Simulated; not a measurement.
# The first electron to leave W¹¹⁺

Aim: remove one electron from each of the outer sub-shells of W¹¹⁺ ([Kr] 4d10 4f14 5s2 5p1) in turn, let the ion relax, and find the cheapest removal. The parent's configuration is the lowest that an earlier search found at this level.

Method: non-relativistic Kohn-Sham, PBE, spin-polarised, spherical densities, point nucleus; open shells are filled with parallel spins first. Code: a radial shooting solver on a logarithmic mesh, Libxc functionals.

5 further runs of the same task are left out: 5 set aside as unsound or not needed.

## Step 1: Starting point

| Property | Result |
| --- | --- |
| element | tungsten (Z = 74) |
| charge | +11 |
| electrons | 63 |
| configuration | [Kr] 4d10 4f14 5s2 5p1 |

The outer shells:

W¹¹⁺
```
[Kr] core
4d [↑↓][↑↓][↑↓][↑↓][↑↓]
4f [↑↓][↑↓][↑↓][↑↓][↑↓][↑↓][↑↓]
5s [↑↓]
5p [↑ ][  ][  ]
```

In the logs a row gives level, spin channel, occupation and eigenvalue; Etot, Ekin, Encl (electron-nucleus), Eh (Hartree) and Exc are energies, all in hartree; err is the last residual, it the number of iterations.

## Step 2: The parent, W¹¹⁺

The parent was computed earlier with the same settings: E = -15254.617964 hartree. Its outer levels (eV):

| level | occupation | energy (eV) |
| --- | --- | --- |
| 4d up | 5 | -427.00 |
| 4d down | 5 | -426.77 |
| 5s up | 1 | -235.02 |
| 5s down | 1 | -233.33 |
| 4f up | 7 | -225.72 |
| 4f down | 7 | -225.33 |
| 5p up | 1 | -206.82 |
| 5p down | 0 | -205.11 |

## Step 3: Remove 5p: [Kr] 4d10 4f14 5s2

Settings of this run:

```text
Z 74
configuration [Kr] 4d10 4f14 5s2
relativity non-relativistic
functional pbe,pbe
spin polarised
nucleus point
```

The program printed:

```text
1s      1   1.0000       -2350.84057759
2s      1   1.0000        -392.97632710
2p      1   3.0000        -377.03099342
3s      1   1.0000         -95.66701865
3p      1   3.0000         -88.27324788
3d      1   5.0000         -74.49398175
4s      1   1.0000         -25.29549072
4p      1   3.0000         -22.20057657
4d      1   5.0000         -16.55658468
4f      1   7.0000          -9.14540157
5s      1   1.0000          -9.35235956
1s      2   1.0000       -2350.84057759
2s      2   1.0000        -392.97632710
2p      2   3.0000        -377.03099342
3s      2   1.0000         -95.66701865
3p      2   3.0000         -88.27324788
3d      2   5.0000         -74.49398175
4s      2   1.0000         -25.29549072
4p      2   3.0000         -22.20057657
4d      2   5.0000         -16.55658468
4f      2   7.0000          -9.14540157
5s      2   1.0000          -9.35235956
Etot -15246.669626060193
Ekin 15243.10117315473
Encl -35817.91098936912
Eh 5627.660250592764
Exc -299.52006043856636
err 7.22152484977365e-09
it 14
```

E − E(parent) = 216.29 eV.

## Step 4: Remove 4f: [Kr] 4d10 4f13 5s2 5p1

Settings of this run:

```text
Z 74
configuration [Kr] 4d10 4f13 5s2 5p1
relativity non-relativistic
functional pbe,pbe
spin polarised
nucleus point
```

The program printed:

```text
1s      1   1.0000       -2351.21647088
2s      1   1.0000        -393.41313738
2p      1   3.0000        -377.45680331
3s      1   1.0000         -96.17703106
3p      1   3.0000         -88.77991428
3d      1   5.0000         -74.99141898
4s      1   1.0000         -25.72355441
4p      1   3.0000         -22.62398428
4d      1   5.0000         -16.97141723
4f      1   7.0000          -9.54521856
5s      1   1.0000          -9.53941842
5p      1   1.0000          -8.47016983
1s      2   1.0000       -2351.21165596
2s      2   1.0000        -393.40951468
2p      2   3.0000        -377.45194167
3s      2   1.0000         -96.14475147
3p      2   3.0000         -88.74971540
3d      2   5.0000         -74.96898100
4s      2   1.0000         -25.67551007
4p      2   3.0000         -22.57539462
4d      2   5.0000         -16.92136824
4f      2   6.0000          -9.48969616
5s      2   1.0000          -9.45837690
5p      2   0.0000          -8.39036249
Etot -15245.737299588132
Ekin 15242.188955622625
Encl -35791.11179429946
Eh 5601.939320059641
Exc -298.75378097093824
err 2.684964849987973e-09
it 15
```

E − E(parent) = 241.66 eV.

## Step 5: Remove 5s: [Kr] 4d10 4f14 5s1 5p1

Settings of this run:

```text
Z 74
configuration [Kr] 4d10 4f14 5s1 5p1
relativity non-relativistic
functional pbe,pbe
spin polarised
nucleus point
```

The program printed:

```text
1s      1   1.0000       -2350.87212019
2s      1   1.0000        -393.00751300
2p      1   3.0000        -377.06216410
3s      1   1.0000         -95.69999019
3p      1   3.0000         -88.30656979
3d      1   5.0000         -74.52735250
4s      1   1.0000         -25.33476355
4p      1   3.0000         -22.24045987
4d      1   5.0000         -16.59790693
4f      1   7.0000          -9.19133959
5s      1   1.0000          -9.43477040
5p      1   1.0000          -8.37785121
1s      2   1.0000       -2350.86184078
2s      2   1.0000        -393.00171966
2p      2   3.0000        -377.05444890
3s      2   1.0000         -95.69452400
3p      2   3.0000         -88.30012555
3d      2   5.0000         -74.52086165
4s      2   1.0000         -25.31966475
4p      2   3.0000         -22.22374773
4d      2   5.0000         -16.57737530
4f      2   7.0000          -9.15857032
5s      2   0.0000          -9.30301380
5p      2   0.0000          -8.24602899
Etot -15245.6800852836
Ekin 15242.1187410326
Encl -35814.054805784865
Eh 5625.786038209622
Exc -299.5300587409601
err 4.861172319452271e-09
it 15
```

E − E(parent) = 243.21 eV.

## Step 6: Remove 4d: [Kr] 4d9 4f14 5s2 5p1

Settings of this run:

```text
Z 74
configuration [Kr] 4d9 4f14 5s2 5p1
relativity non-relativistic
functional pbe,pbe
spin polarised
nucleus point
```

The program printed:

```text
1s      1   1.0000       -2351.48115640
2s      1   1.0000        -393.63477885
2p      1   3.0000        -377.69493877
3s      1   1.0000         -96.21984608
3p      1   3.0000         -88.83122320
3d      1   5.0000         -75.07346995
4s      1   1.0000         -25.76655916
4p      1   3.0000         -22.66731184
4d      1   5.0000         -17.01470984
4f      1   7.0000          -9.57165599
5s      1   1.0000          -9.54833960
5p      1   1.0000          -8.47810551
1s      2   1.0000       -2351.47570697
2s      2   1.0000        -393.60318515
2p      2   3.0000        -377.66856739
3s      2   1.0000         -96.20477006
3p      2   3.0000         -88.81450726
3d      2   5.0000         -75.04851157
4s      2   1.0000         -25.70892002
4p      2   3.0000         -22.60928416
4d      2   4.0000         -16.95590641
4f      2   7.0000          -9.51634357
5s      2   1.0000          -9.47319451
5p      2   0.0000          -8.40386224
Etot -15238.301683766073
Ekin 15234.752959759537
Encl -35771.799247316594
Eh 5597.2182382085975
Exc -298.4736344176116
err 3.2175790409001713e-09
it 15
```

E − E(parent) = 443.99 eV.

## Step 7: Results

| case | final configuration | Δ-SCF (eV) | −ε of the level emptied (eV) |
| --- | --- | --- | --- |
| remove 5p | [Kr] 4d10 4f14 5s2 | 216.29 | 206.82 |
| remove 4f | [Kr] 4d10 4f13 5s2 5p1 | 241.66 | 225.33 |
| remove 5s | [Kr] 4d10 4f14 5s1 5p1 | 243.21 | 233.33 |
| remove 4d | [Kr] 4d9 4f14 5s2 5p1 | 443.99 | 426.77 |

**Reading.** Removal from 5p costs least (216.29 eV), ahead of 4f (241.66 eV). 5p is also the highest occupied level of the parent. NIST lists 232 eV (semi-empirical); its ground configuration differs from the one found lowest here for the parent. Relativity is left out here, which matters for elements this heavy. Open shells are spherical and high-spin; term and fine-structure splittings are not resolved.

Time and hardware: 5 timed runs behind this needed 0.17 to 0.2 s of wall time each (median 0.19 s), on one thread (processor not recorded).
